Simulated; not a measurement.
**Ionisation of Se: one atom, several choices of relativity**

Aim: the ionisation energy of Se ([Ar] 3d10 4s2 4p4) to Se⁺ ([Ar] 3d10 4s2 4p3) for each choice of relativity, and which comes nearest the tabulated value.

Program: a radial shooting solver on a logarithmic mesh, Libxc functionals. Level of theory: Kohn-Sham, PBE, spin-unpolarised, spherical densities. These are calculated values, not measurements, unless marked.

## (1) The system

- element: selenium (Z = 34)
- charge: 0
- electrons: 34
- configuration: [Ar] 3d10 4s2 4p4
- ion: Se⁺, [Ar] 3d10 4s2 4p3
- choices: non-relativistic; scalar-relativistic; Dirac, 2j+1 shares; Dirac, low j first; scalar-relativistic, finite nucleus; Dirac, 2j+1 shares, finite nucleus; Dirac, c × 10; Dirac, c × 2; Dirac, c × 1.25

## (2) non-relativistic: Se

Settings of this run:

```text
Z 34
configuration [Ar] 3d10 4s2 4p4 5s0 4d0
relativity non-relativistic
functional pbe,pbe
spin unpolarised
nucleus point
```

## (3) non-relativistic: Se⁺

Settings of this run:

```text
Z 34
configuration [Ar] 3d10 4s2 4p3
relativity non-relativistic
functional pbe,pbe
spin unpolarised
nucleus point
```

## (4) scalar-relativistic: Se

Settings of this run:

```text
Z 34
configuration [Ar] 3d10 4s2 4p4 5s0 4d0
relativity scalar-relativistic
functional pbe,pbe
spin unpolarised
nucleus point
c 137.035999084
```

## (5) scalar-relativistic: Se⁺

Settings of this run:

```text
Z 34
configuration [Ar] 3d10 4s2 4p3
relativity scalar-relativistic
functional pbe,pbe
spin unpolarised
nucleus point
c 137.035999084
```

## (6) Dirac, 2j+1 shares: Se

Settings of this run:

```text
Z 34
configuration [Ar] 3d10 4s2 4p4 5s0 4d0
relativity Dirac
functional pbe,pbe
spin unpolarised
j_filling average
nucleus point
c 137.035999084
```

## (7) Dirac, 2j+1 shares: Se⁺

Settings of this run:

```text
Z 34
configuration [Ar] 3d10 4s2 4p3
relativity Dirac
functional pbe,pbe
spin unpolarised
j_filling average
nucleus point
c 137.035999084
```

## (8) Dirac, low j first: Se

Settings of this run:

```text
Z 34
configuration [Ar] 3d10 4s2 4p4 5s0 4d0
relativity Dirac
functional pbe,pbe
spin unpolarised
j_filling energy
nucleus point
c 137.035999084
```

## (9) Dirac, low j first: Se⁺

Settings of this run:

```text
Z 34
configuration [Ar] 3d10 4s2 4p3
relativity Dirac
functional pbe,pbe
spin unpolarised
j_filling energy
nucleus point
c 137.035999084
```

## (10) scalar-relativistic, finite nucleus: Se

Settings of this run:

```text
Z 34
configuration [Ar] 3d10 4s2 4p4 5s0 4d0
relativity scalar-relativistic
functional pbe,pbe
spin unpolarised
nucleus finite rms 4.14 fm
c 137.035999084
```

## (11) scalar-relativistic, finite nucleus: Se⁺

Settings of this run:

```text
Z 34
configuration [Ar] 3d10 4s2 4p3
relativity scalar-relativistic
functional pbe,pbe
spin unpolarised
nucleus finite rms 4.14 fm
c 137.035999084
```

## (12) Dirac, 2j+1 shares, finite nucleus: Se

Settings of this run:

```text
Z 34
configuration [Ar] 3d10 4s2 4p4 5s0 4d0
relativity Dirac
functional pbe,pbe
spin unpolarised
j_filling average
nucleus finite rms 4.14 fm
c 137.035999084
```

## (13) Dirac, 2j+1 shares, finite nucleus: Se⁺

Changes since step 12:

```diff
@@ -1,3 +1,3 @@
 Z 34
-configuration [Ar] 3d10 4s2 4p4 5s0 4d0
+configuration [Ar] 3d10 4s2 4p3
 relativity Dirac
```

## (14) Dirac, c × 10: Se

Settings of this run:

```text
Z 34
configuration [Ar] 3d10 4s2 4p4 5s0 4d0
relativity Dirac
functional pbe,pbe
spin unpolarised
j_filling average
nucleus point
c 1370.35999
```

## (15) Dirac, c × 10: Se⁺

Settings of this run:

```text
Z 34
configuration [Ar] 3d10 4s2 4p3
relativity Dirac
functional pbe,pbe
spin unpolarised
j_filling average
nucleus point
c 1370.35999
```

## (16) Dirac, c × 2: Se

Settings of this run:

```text
Z 34
configuration [Ar] 3d10 4s2 4p4 5s0 4d0
relativity Dirac
functional pbe,pbe
spin unpolarised
j_filling average
nucleus point
c 274.072
```

## (17) Dirac, c × 2: Se⁺

Settings of this run:

```text
Z 34
configuration [Ar] 3d10 4s2 4p3
relativity Dirac
functional pbe,pbe
spin unpolarised
j_filling average
nucleus point
c 274.072
```

## (18) Dirac, c × 1.25: Se

Settings of this run:

```text
Z 34
configuration [Ar] 3d10 4s2 4p4 5s0 4d0
relativity Dirac
functional pbe,pbe
spin unpolarised
j_filling average
nucleus point
c 171.295
```

## (19) Dirac, c × 1.25: Se⁺

Settings of this run:

```text
Z 34
configuration [Ar] 3d10 4s2 4p3
relativity Dirac
functional pbe,pbe
spin unpolarised
j_filling average
nucleus point
c 171.295
```

Before running it: what results should come out? Wanted: for each run, relativity; E(Se); Δ-SCF; −ε(HOMO); <r> HOMO; error.

As calculated:

| relativity | E(Se) (hartree) | Δ-SCF (eV) | −ε(HOMO) (eV) | <r> HOMO (bohr) | error (eV) |
| --- | --- | --- | --- | --- | --- |
| non-relativistic | -2401.15604 | 10.875 | 6.548 | 2.308 | +1.12 |
| scalar-relativistic | -2429.96351 | 10.845 | 6.511 | 2.302 | +1.09 |
| Dirac, 2j+1 shares | -2430.11106 | 10.849 | 6.389 | 2.320 | +1.10 |
| Dirac, low j first | -2430.12024 | 10.657 | 6.346 | 2.323 | +0.90 |
| scalar-relativistic, finite nucleus | -2429.94588 | 10.845 | 6.512 | 2.302 | +1.09 |
| Dirac, 2j+1 shares, finite nucleus | -2430.09341 | 10.849 | 6.389 | 2.320 | +1.10 |
| Dirac, c × 10 | -2401.43702 | 10.874 | 6.546 | 2.308 | +1.12 |
| Dirac, c × 2 | -2408.23099 | 10.868 | 6.509 | 2.310 | +1.12 |
| Dirac, c × 1.25 | -2419.48286 | 10.858 | 6.447 | 2.315 | +1.11 |

**Reading.** The NIST Atomic Spectra Database lists 9.752 eV (measured). The smallest miss is that of Dirac, low j first (+0.90 eV), the largest that of non-relativistic (+1.12 eV). Runs with a scaled speed of light are not ranked. The ionisation energies span 0.22 eV, the total energies of Se 788 eV (scaled speeds of light included): most of the change in the total cancels in the difference. From the non-relativistic level to Dirac, 2j+1 shares, finite nucleus the 1s level goes from -12301.2 to -12500.8 eV and the ionisation energy moves by -0.03 eV. Levels marked c × scale the speed of light and are no model of nature. Spin polarisation and multiplet splitting of open shells are left out at every level.

**Sources of the measured values.**

From NIST Atomic Spectra Database: ionisation energy of Se 9.75237 eV.

Timing: 18 timed runs behind this took 0.08 to 0.13 s of wall time each (median 0.12 s), on one thread (processor not recorded).
